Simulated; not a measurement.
# Ta2CN: what a guessed cell relaxes into, part 2 of 3

Where does this trial cell of Ta2CN go when cell and atoms are let free?

DFT PBE, scalar-relativistic, plane waves, PAW. The steps go on from the part before.

### 4 Rough relaxation on the coarse mesh

The input, input.yaml:

```yaml
crystal:
  lattice:
    - [3.1751507, 0.0, 0.0]
    - [0.0, 3.34280028, 0.0]
    - [0.0, 0.0, 5.64434131]
  atoms:
    - { symbol: Ta, position: [0.0, 0.5, 0.747971] }
    - { symbol: Ta, position: [0.0, 0.5, 0.252029] }
    - { symbol: C, position: [0.5, 0.5, 0.5] }
    - { symbol: "N", position: [0.0, 0.0, 0.0] }
basis:
  ecutwfc: 420
kpoints:
  mp_grid: { grid: [6, 6, 4] }
hamiltonian:
  xc: pbe
scf:
  occupations: { method: gaussian, width: 0.1 }
  lower_state_search: "off"
output:
  forces: true
  stress: true
  eigenvalues: true
relax:
  adjacent_minimum: "off"
  f_tol: 0.04
  max_steps: 70
  cell: { stress_tol: 0.4 }
```

Launch:

```
$ dft run input.yaml --threads 1 --pin off --max-ram 2560MiB --backend cpu --events-out ev --progress --plain --runs-dir out
```

What it wrote:

```text
Warning: RAYON_NUM_THREADS=1 ignored (pool sized by the plan → 1); use --threads N
Engine: dft, x86_64-unknown-linux-gnu
Pseudopotentials: kind: paw
Pseudopotential: Ta, paw, valence charge 13, recommended cutoff 420 eV (normal), Ta.paw
Pseudopotential: C, paw, valence charge 4, recommended cutoff 420 eV (normal), C.paw
Pseudopotential: N, paw, valence charge 5, recommended cutoff 420 eV (normal), N.paw
Functional definition: PBE
  parameter kappa = 0.804
  parameter beta = 0.06672455060314922
  exchange = pbe_x(kappa = kappa, mu = beta*pi^2/3)
  correlation = pbe_c(beta = beta)
Crystal: 4 atoms, lattice volume = 59.908 Å³
Basis set: ecut = 420 eV, 1179 PW (Γ), exchange–correlation on 48×48×80 points (8 copies of the dense FFT grid, shifted against one another)
Bands: 22, of which v1, the nominal top of the filled ones, is band 18 counted from 1 (17 counted from 0)
Symmetry: 8 space group operations
Space group: Pmmm (ITA 47), of the structure as read, at distance tolerance 3.9e-5 Å
k-points: 48 of 144
Non-local potential: Ta, projectors of the file, l = 0: 3, l = 1: 2, l = 2: 2, l = 3: 1
Non-local potential: C, projectors of the file, l = 0: 2, l = 1: 2, l = 2: 1
Non-local potential: N, projectors of the file, l = 0: 2, l = 1: 2, l = 2: 1
PAW form: soft (Blöchl's): semilocal exchange-correlation on the pseudo side does not see the compensation charge
PAW one-centre angular grid: Ta, 590 points (default); XC on 64 Gauss nodes
PAW one-centre angular grid: C, 110 points (default); XC on 64 Gauss nodes
PAW one-centre angular grid: N, 110 points (default); XC on 64 Gauss nodes
Initial density: superposition of atomic densities (neutral atoms: chi_scale 0, normalization atom), corrected by the library's trained network
Initial wavefunctions: pseudopotential atomic-orbital guess
Functional: x = pbe(κ = 0.804, μ = 0.2195149727645171), c = pbe(β = 0.06672455060314922)
SCF iter   1: F=—  HF=-20499.971498 eV  |F-HF|=—  |Δ(HF+E_count)|=         —  Δρ=6.50e-3  dr2=4.99e-2  ethr=1.77e-3  ⟨swp⟩=5.0  Hψ=4727  notcnv=0
preconditioner: auto → Kerker (q_TF=auto, 2.495 Å⁻¹)  [metal: Δε(μ)=0.066 eV  Ē_g=7.444 eV  σ=0.100 eV  W_gap=0.33  n_scr=16 (ndim 8)  ℏωp=20.9 eV  f_vac=0.000  D(μ)=1.30/eV (n_scr^D=4)]
SCF iter   2: F=—  HF=-20499.966162 eV  |F-HF|=—  |Δ(HF+E_count)|=   5.34e-3  Δρ=3.41e-3  dr2=1.44e-2  ethr=1.43e-4  ⟨swp⟩=1.0  Hψ=1441  notcnv=0
SCF iter   3: F=—  HF=-20499.964191 eV  |F-HF|=—  |Δ(HF+E_count)|=   1.97e-3  Δρ=1.66e-3  dr2=4.15e-3  ethr=4.11e-5  ⟨swp⟩=2.1  Hψ=1365  notcnv=0
SCF iter   4: F=—  HF=-20499.963506 eV  |F-HF|=—  |Δ(HF+E_count)|=   6.86e-4  Δρ=4.88e-4  dr2=2.57e-4  ethr=1.18e-5  ⟨swp⟩=2.0  Hψ=1415  notcnv=0
SCF iter   5: F=—  HF=-20499.963476 eV  |F-HF|=—  |Δ(HF+E_count)|=   2.92e-5  Δρ=2.13e-4  dr2=4.43e-5  ethr=7.34e-7  ⟨swp⟩=2.3  Hψ=1422  notcnv=0
SCF iter   6: F=—  HF=-20499.963527 eV  |F-HF|=—  |Δ(HF+E_count)|=   5.09e-5  Δρ=4.86e-5  dr2=1.69e-6  ethr=1.27e-7  ⟨swp⟩=2.1  Hψ=1411  notcnv=0
SCF iter   7: F=-20499.963528 eV  HF=-20499.963528 eV  |F-HF|=2.07e-8  |Δ(HF+E_count)|=   4.76e-7  Δρ=1.01e-5  dr2=5.87e-8  ethr=2.86e-10  ⟨swp⟩=5.2  Hψ=4866  notcnv=0
SCF 1 converged in 7 iterations: F = -20499.963528 eV  dr2 = 5.87e-8
relax step   1: F+E_penalty+E_count = -20499.96352781 eV  Δ(F+E_penalty+E_count) = +0.000e0 eV  max|allowed force component| = 1.477e0 eV/Å  Δτ_max = 0.0000 Å  P = -11.199 GPa  Ω = 59.908 Å³  (7 SCF iters, dr2 threshold 1.00e-7 eV, accepted)
Crystal: 4 atoms, lattice volume = 56.249 Å³
Basis set: ecut = 420 eV, 1095 PW (Γ), exchange–correlation on 48×48×80 points (8 copies of the dense FFT grid, shifted against one another)
Initial density: handed on by an earlier stage of this run
Initial wavefunctions: those handed on with the density
iter 1 solved again at ethr=1.85e-4 eV; its pass at ethr=3.10e-3 eV (dr2=6.48e-2 eV) is discarded
SCF iter   1: F=—  HF=-20500.367351 eV  |F-HF|=—  |Δ(HF+E_count)|=         —  Δρ=1.06e-2  dr2=6.67e-2  ethr=1.85e-4  ⟨swp⟩=1.0  Hψ=6668  notcnv=0
preconditioner: auto → none  [insulator: Δε(μ)=0.125 eV  Ē_g=7.821 eV  σ=0.100 eV  W_gap=0.62  n_scr=16 (ndim 8)  ℏωp=21.6 eV  f_vac=0.000  D(μ)=0.55/eV (n_scr^D=2)  ε∞_Penn≈8.6]
SCF iter   2: F=—  HF=-20500.352546 eV  |F-HF|=—  |Δ(HF+E_count)|=   1.48e-2  Δρ=2.92e-3  dr2=2.73e-3  ethr=1.85e-4  ⟨swp⟩=2.0  Hψ=1648  notcnv=0
SCF iter   3: F=—  HF=-20500.352312 eV  |F-HF|=—  |Δ(HF+E_count)|=   2.34e-4  Δρ=9.50e-4  dr2=3.69e-4  ethr=7.79e-6  ⟨swp⟩=2.1  Hψ=1512  notcnv=0
SCF iter   4: F=—  HF=-20500.352370 eV  |F-HF|=—  |Δ(HF+E_count)|=   5.77e-5  Δρ=2.88e-4  dr2=7.06e-5  ethr=1.06e-6  ⟨swp⟩=2.1  Hψ=1536  notcnv=0
SCF iter   5: F=—  HF=-20500.352364 eV  |F-HF|=—  |Δ(HF+E_count)|=   6.38e-6  Δρ=7.85e-5  dr2=1.69e-6  ethr=2.02e-7  ⟨swp⟩=2.1  Hψ=1548  notcnv=0
SCF iter   6: F=-20500.352364 eV  HF=-20500.352364 eV  |F-HF|=7.98e-9  |Δ(HF+E_count)|=   5.33e-7  Δρ=1.11e-5  dr2=2.86e-8  ethr=1.14e-9  ⟨swp⟩=6.3  Hψ=4604  notcnv=0
SCF 2 converged in 6 iterations: F = -20500.352364 eV  dr2 = 2.86e-8
relax step   2: F+E_penalty+E_count = -20500.35236430 eV  Δ(F+E_penalty+E_count) = -3.888e-1 eV  max|allowed force component| = 3.658e-1 eV/Å  Δτ_max = 0.0335 Å  P = -2.360 GPa  Ω = 56.249 Å³  energy of the carried Pulay correction = +6.398e-3 eV  (6 SCF iters, dr2 threshold 4.00e-7 eV, accepted)
Crystal: 4 atoms, lattice volume = 54.413 Å³
Basis set: ecut = 420 eV, 1039 PW (Γ), exchange–correlation on 48×48×80 points (8 copies of the dense FFT grid, shifted against one another)
iter 1 solved again at ethr=4.53e-4 eV; its pass at ethr=3.10e-3 eV (dr2=1.59e-1 eV) is discarded
SCF iter   1: F=—  HF=-20500.421986 eV  |F-HF|=—  |Δ(HF+E_count)|=         —  Δρ=1.13e-2  dr2=1.58e-1  ethr=4.53e-4  ⟨swp⟩=1.0  Hψ=7390  notcnv=0
preconditioner: auto → Kerker (q_TF=auto, 2.535 Å⁻¹)  [metal: Δε(μ)=0.095 eV  Ē_g=7.859 eV  σ=0.100 eV  W_gap=0.49  n_scr=16 (ndim 8)  ℏωp=21.9 eV  f_vac=0.000  D(μ)=0.81/eV (n_scr^D=2)]
SCF iter   2: F=—  HF=-20500.399090 eV  |F-HF|=—  |Δ(HF+E_count)|=   2.29e-2  Δρ=6.31e-3  dr2=5.49e-2  ethr=4.52e-4  ⟨swp⟩=1.0  Hψ=1056  notcnv=0
SCF iter   3: F=—  HF=-20500.385165 eV  |F-HF|=—  |Δ(HF+E_count)|=   1.39e-2  Δρ=2.39e-3  dr2=9.43e-3  ethr=1.57e-4  ⟨swp⟩=2.1  Hψ=1399  notcnv=0
SCF iter   4: F=—  HF=-20500.383617 eV  |F-HF|=—  |Δ(HF+E_count)|=   1.55e-3  Δρ=8.73e-4  dr2=5.67e-4  ethr=2.70e-5  ⟨swp⟩=1.8  Hψ=1427  notcnv=0  defer=1
SCF iter   5: F=—  HF=-20500.383558 eV  |F-HF|=—  |Δ(HF+E_count)|=   5.91e-5  Δρ=4.42e-4  dr2=1.43e-4  ethr=1.62e-6  ⟨swp⟩=2.0  Hψ=1559  notcnv=0  defer=1
SCF iter   6: F=—  HF=-20500.383548 eV  |F-HF|=—  |Δ(HF+E_count)|=   9.89e-6  Δρ=1.07e-4  dr2=6.82e-6  ethr=4.07e-7  ⟨swp⟩=2.0  Hψ=1461  notcnv=0  defer=1
SCF iter   7: F=—  HF=-20500.383549 eV  |F-HF|=—  |Δ(HF+E_count)|=   8.64e-7  Δρ=2.52e-5  dr2=4.03e-7  ethr=1.95e-8  ⟨swp⟩=2.0  Hψ=1483  notcnv=0  defer=1
SCF iter   8: F=-20500.383549 eV  HF=-20500.383549 eV  |F-HF|=3.00e-9  |Δ(HF+E_count)|=   8.86e-8  Δρ=5.24e-6  dr2=1.54e-8  ethr=1.14e-9  ⟨swp⟩=5.8  Hψ=4311  notcnv=0
SCF 3 converged in 8 iterations: F = -20500.383549 eV  dr2 = 1.54e-8
relax step   3: F+E_penalty+E_count = -20500.38354924 eV  Δ(F+E_penalty+E_count) = -3.118e-2 eV  max|allowed force component| = 3.413e-1 eV/Å  Δτ_max = 0.0356 Å  P = +1.150 GPa  Ω = 54.413 Å³  energy of the carried Pulay correction = +9.762e-3 eV  (8 SCF iters, dr2 threshold 4.00e-7 eV, accepted)
Crystal: 4 atoms, lattice volume = 54.971 Å³
Basis set: ecut = 420 eV, 1067 PW (Γ), exchange–correlation on 48×48×80 points (8 copies of the dense FFT grid, shifted against one another)
iter 1 solved again at ethr=1.27e-4 eV; its pass at ethr=3.10e-3 eV (dr2=4.45e-2 eV) is discarded
SCF iter   1: F=—  HF=-20500.421964 eV  |F-HF|=—  |Δ(HF+E_count)|=         —  Δρ=5.80e-3  dr2=4.54e-2  ethr=1.27e-4  ⟨swp⟩=1.0  Hψ=6659  notcnv=0
preconditioner: auto → Kerker (q_TF=auto, 2.531 Å⁻¹)  [metal: Δε(μ)=0.013 eV  Ē_g=7.883 eV  σ=0.100 eV  W_gap=0.07  n_scr=16 (ndim 8)  ℏωp=21.8 eV  f_vac=0.000  D(μ)=1.02/eV (n_scr^D=2)]
SCF iter   2: F=—  HF=-20500.415392 eV  |F-HF|=—  |Δ(HF+E_count)|=   6.57e-3  Δρ=3.30e-3  dr2=1.66e-2  ethr=1.27e-4  ⟨swp⟩=1.2  Hψ=1064  notcnv=0
SCF iter   3: F=—  HF=-20500.411362 eV  |F-HF|=—  |Δ(HF+E_count)|=   4.03e-3  Δρ=1.04e-3  dr2=1.42e-3  ethr=4.75e-5  ⟨swp⟩=2.1  Hψ=1413  notcnv=0
SCF iter   4: F=—  HF=-20500.411166 eV  |F-HF|=—  |Δ(HF+E_count)|=   1.96e-4  Δρ=4.03e-4  dr2=9.98e-5  ethr=4.05e-6  ⟨swp⟩=2.0  Hψ=1448  notcnv=0
SCF iter   5: F=—  HF=-20500.411179 eV  |F-HF|=—  |Δ(HF+E_count)|=   1.28e-5  Δρ=1.79e-4  dr2=2.61e-5  ethr=2.85e-7  ⟨swp⟩=2.1  Hψ=1432  notcnv=0
SCF iter   6: F=—  HF=-20500.411175 eV  |F-HF|=—  |Δ(HF+E_count)|=   4.02e-6  Δρ=5.35e-5  dr2=1.63e-6  ethr=7.44e-8  ⟨swp⟩=2.0  Hψ=1470  notcnv=0
SCF iter   7: F=-20500.411175 eV  HF=-20500.411175 eV  |F-HF|=4.87e-8  |Δ(HF+E_count)|=   1.55e-7  Δρ=1.51e-5  dr2=1.79e-7  ethr=1.14e-9  ⟨swp⟩=6.4  Hψ=4508  notcnv=0
SCF 4 converged in 7 iterations: F = -20500.411175 eV  dr2 = 1.79e-7
relax step   4: F+E_penalty+E_count = -20500.41117499 eV  Δ(F+E_penalty+E_count) = -2.763e-2 eV  max|allowed force component| = 3.007e-2 eV/Å  Δτ_max = 0.0190 Å  P = +0.081 GPa  Ω = 54.971 Å³  energy of the carried Pulay correction = +8.728e-3 eV  (7 SCF iters, dr2 threshold 4.00e-7 eV, accepted)
Crystal: 4 atoms, lattice volume = 55.017 Å³
iter 1 solved again at ethr=2.63e-7 eV; its pass at ethr=3.10e-3 eV (dr2=9.19e-5 eV) is discarded
SCF iter   1: F=—  HF=-20500.411286 eV  |F-HF|=—  |Δ(HF+E_count)|=         —  Δρ=3.81e-4  dr2=1.14e-4  ethr=2.63e-7  ⟨swp⟩=2.3  Hψ=6064  notcnv=0
preconditioner: auto → Kerker (q_TF=auto, 2.530 Å⁻¹)  [metal: Δε(μ)=0.040 eV  Ē_g=7.869 eV  σ=0.100 eV  W_gap=0.22  n_scr=16 (ndim 8)  ℏωp=21.8 eV  f_vac=0.000  D(μ)=1.31/eV (n_scr^D=6)]
SCF iter   2: F=—  HF=-20500.411286 eV  |F-HF|=—  |Δ(HF+E_count)|=   6.34e-7  Δρ=1.68e-4  dr2=2.69e-5  ethr=2.63e-7  ⟨swp⟩=2.0  Hψ=1419  notcnv=0
SCF iter   3: F=—  HF=-20500.411279 eV  |F-HF|=—  |Δ(HF+E_count)|=   7.14e-6  Δρ=5.86e-5  dr2=4.19e-6  ethr=7.69e-8  ⟨swp⟩=2.2  Hψ=1329  notcnv=0
SCF iter   4: F=-20500.411277 eV  HF=-20500.411277 eV  |F-HF|=2.78e-7  |Δ(HF+E_count)|=   1.20e-6  Δρ=2.22e-5  dr2=3.71e-7  ethr=1.14e-9  ⟨swp⟩=3.5  Hψ=4499  notcnv=0
SCF 5 converged in 4 iterations: F = -20500.411277 eV  dr2 = 3.71e-7
relax step   5: F+E_penalty+E_count = -20500.41127715 eV  Δ(F+E_penalty+E_count) = -1.022e-4 eV  max|allowed force component| = 4.044e-3 eV/Å  Δτ_max = 0.0004 Å  P = -0.028 GPa  Ω = 55.017 Å³  energy of the carried Pulay correction = +8.643e-3 eV  (4 SCF iters, dr2 threshold 4.00e-7 eV, accepted)
Initial wavefunctions: pseudopotential atomic-orbital guess (no wavefunctions were taken with the density)
iter 1 solved again at ethr=4.41e-8 eV; its pass at ethr=3.10e-3 eV (dr2=1.54e-5 eV) is discarded
SCF iter   1: F=—  HF=-20500.407144 eV  |F-HF|=—  |Δ(HF+E_count)|=         —  Δρ=3.01e-4  dr2=7.05e-6  ethr=4.41e-8  ⟨swp⟩=3.2  Hψ=7622  notcnv=0
preconditioner: auto → Kerker (q_TF=auto, 2.530 Å⁻¹)  [metal: Δε(μ)=0.044 eV  Ē_g=7.869 eV  σ=0.100 eV  W_gap=0.24  n_scr=16 (ndim 8)  ℏωp=21.8 eV  f_vac=0.000  D(μ)=1.31/eV (n_scr^D=6)]
SCF iter   2: F=—  HF=-20500.407198 eV  |F-HF|=—  |Δ(HF+E_count)|=   5.40e-5  Δρ=1.55e-4  dr2=1.50e-6  ethr=2.01e-8  ⟨swp⟩=2.0  Hψ=1460  notcnv=0
SCF iter   3: F=—  HF=-20500.407207 eV  |F-HF|=—  |Δ(HF+E_count)|=   8.39e-6  Δρ=4.70e-5  dr2=1.59e-7  ethr=4.28e-9  ⟨swp⟩=2.0  Hψ=1477  notcnv=0
SCF iter   4: F=—  HF=-20500.407208 eV  |F-HF|=—  |Δ(HF+E_count)|=   8.65e-7  Δρ=3.06e-6  dr2=5.89e-9  ethr=4.55e-10  ⟨swp⟩=2.0  Hψ=1505  notcnv=0
SCF iter   5: F=-20500.407208 eV  HF=-20500.407208 eV  |F-HF|=1.19e-9  |Δ(HF+E_count)|=   1.38e-9  Δρ=1.18e-6  dr2=2.00e-9  ethr=7.31e-12  ⟨swp⟩=4.2  Hψ=3427  notcnv=0
SCF 6 converged in 5 iterations: F = -20500.407208 eV  dr2 = 2.00e-9
relax step   6: F+E_penalty+E_count = -20500.40720756 eV  Δ(F+E_penalty+E_count) = +4.070e-3 eV  max|allowed force component| = 4.621e-3 eV/Å  Δτ_max = 0.0000 Å  P = -0.163 GPa  Ω = 55.017 Å³  stress off target by 2.43e-1 GPa  SCF on the basis re-selected at this cell (its energy is not comparable with the rows above)  (5 SCF iters)
basis re-selected at this cell: Δ(F+E_penalty+E_count) = +4.070e-3 eV, ΔP = -0.135 GPa vs the last step (what re-selecting the basis moved, of the pressure what is left beyond the Pulay correction that the steps carried, after the strain that the cell walked since its last selection, with what the two solves' SCF thresholds leave and, on support functions, any second-order correction that the steps lacked; it is no measure of the basis error at this ecutwfc). This SCF's stress stands 2.43e-1 GPa from its target on what of the cell is left free (relax.cell.stress_tol is 4.00e-1 GPa) and its largest allowed force component is 4.62e-3 eV/Å (relax.f_tol is 4.00e-2 eV/Å): within both
SCF converged after 5 iterations
Free energy (F): -20500.407208 eV
Harris-Foulkes:  -20500.407208 eV  (|F-HF|=1.19e-9)
Internal energy: -20500.400640 eV  (E = F + TS)
E sigma→0 (E₀):  -20500.403924 eV
Entropy (-TS):   -0.006567 eV (-1.642 meV/atom)
Fermi energy:    14.892620 eV
--- Per-component energies (eV) ---
  E_band       = -276.353875
  E_kinetic    = 948.127010
  E_local      = -1700.525924  (includes V_loc(G=0)·N_el)
  E_nonlocal   = 102.246155
  E_hartree    = 584.099899
  E_xc         = -543.919186
  E_vxc        = -542.450566  (∫ρ·V_xc dr)
  E_paw        = -17019.727929  (= ΣΔE_a)
  E_vpaw       = -251.950862  (= ΣTr[D̂ρ^β])
  E_aug_tail   = 0.000403  (compensation charges beyond the density's cutoff)
  E_ewald      = -2870.701069
  E_smearing   = -0.006567  (= −TS)
  E_closure    = 0.000000  (closes the sum)
  Σ components = -20500.407208   (vs F -20500.407208, Δ=0.00e0)
--- Forces (eV/Å), atoms counted from 1 ---
  atom   1  Ta     0.00000000    -0.00000000     0.00462081
  atom   2  Ta     0.00000000     0.00000000    -0.00462081
  atom   3  C      0.00000000     0.00000000     0.00000000
  atom   4  N      0.00000000     0.00000000     0.00000000
  max |Σ_I F_I| component: 6.71e-30 eV/Å
--- Stress (GPa, compression-positive) ---
       -0.242734      -0.000000      -0.000000
       -0.000000      -0.229393      -0.000000
       -0.000000      -0.000000      -0.017501
  P = ⅓ Tr σ = -0.1632 GPa (-1.632 kbar)
--- Band table (eV; the first three rows and the last of 48) ---
  k-point 0: bands = ["-53.2780", "-53.2288", "-20.3084", "-19.7596", "-19.6720", "-19.6571", "-19.5737", "-19.4364", "-0.9028", "3.7492", "7.8010", "9.4109", "9.7538", "10.6507", "11.7490", "12.6309", "13.3139", "14.9844", "16.7666", "17.9216", "18.0087", "18.2282"]
  k-point 1: bands = ["-53.2709", "-53.2360", "-20.1888", "-19.7465", "-19.6706", "-19.6584", "-19.5877", "-19.5710", "-0.8021", "3.5928", "7.9885", "9.4246", "9.5387", "10.9473", "12.1914", "12.8123", "12.9169", "14.3896", "17.1214", "17.5156", "18.0833", "18.3313"]
  k-point 2: bands = ["-53.2551", "-53.2518", "-19.9210", "-19.8539", "-19.7244", "-19.6929", "-19.6322", "-19.6142", "-0.6964", "3.4359", "8.2702", "9.0292", "9.6826", "11.5870", "11.9871", "12.8712", "13.0593", "13.8962", "16.6029", "17.8289", "18.2622", "18.2778"]
  k-point 47: bands = ["-53.2156", "-53.2126", "-20.1426", "-20.0858", "-20.0082", "-19.9873", "-19.7855", "-19.7400", "0.0709", "5.1109", "9.1203", "9.2389", "9.9201", "10.1921", "10.8299", "11.4607", "14.8432", "15.2492", "16.0247", "17.3565", "18.5355", "18.6913"]
--- Relaxed structure (5 steps of the walk, 5 accepted, 1 SCFs on fresh bases) ---
  F+E_penalty+E_count = -20500.40720756 eV   max|allowed force component| = 4.621e-3 eV/Å   (the final SCF, on the basis selected at the relaxed cell)
  cell:  # Å, volume = 55.0172 Å³
    - [3.094677755594186, 0.0, 0.0]
    - [0.0, 3.08442030879797, 0.0]
    - [0.0, 0.0, 5.763808316382051]
  atoms:
    - { symbol: Ta, position: [-1.8955103693850225e-36, 0.5, 0.750881453147748] }
    - { symbol: Ta, position: [-1.8955103693850225e-36, 0.5, 0.24911854685225196] }
    - { symbol: C, position: [0.5000000000000001, 0.5, 0.5000000000000001] }
    - { symbol: N, position: [5.6865311081550676e-36, 0.0, 0.0] }
```

Run time: 35 s. Hardware: 1 thread of AMD EPYC (Zen 3), shared host; peak memory 0.4 GiB.

Step by step:

| step | energy from step 1 (eV/cell) | largest force component (eV/Å) | pressure (GPa) | volume (Å³) |
| --- | --- | --- | --- | --- |
| 1 | 0.0000 | 1.4767 | -11.20 | 59.91 |
| 2 | -0.3888 | 0.3658 | -2.36 | 56.25 |
| 3 | -0.4200 | 0.3413 | 1.15 | 54.41 |
| 4 | -0.4476 | 0.0301 | 0.08 | 54.97 |
| 5 | -0.4477 | 0.0040 | -0.03 | 55.02 |
| 6 | -0.4437 | 0.0046 | -0.16 | 55.02 |

Step 1 is the start. Step 6 repeats the geometry before it on a plane-wave basis chosen anew for that cell, so its energy need not be comparable with the rows above.

|  | before | after | change |
| --- | --- | --- | --- |
| a (Å) | 3.175 | 3.095 | -2.5 % |
| b (Å) | 3.343 | 3.084 | -7.7 % |
| c (Å) | 5.644 | 5.764 | +2.1 % |
| volume (Å³/atom) | 14.98 | 13.75 | -8.2 % |
| shortest distance (Å) | 2.116 | 2.107 | -0.4 % |
| space group (0.01 Å) | Pmmm | Pmmm | same |

Forces and stress were held to the start's 8 operations: a distortion of lower symmetry was not tested.

[end of part 2 of 3]
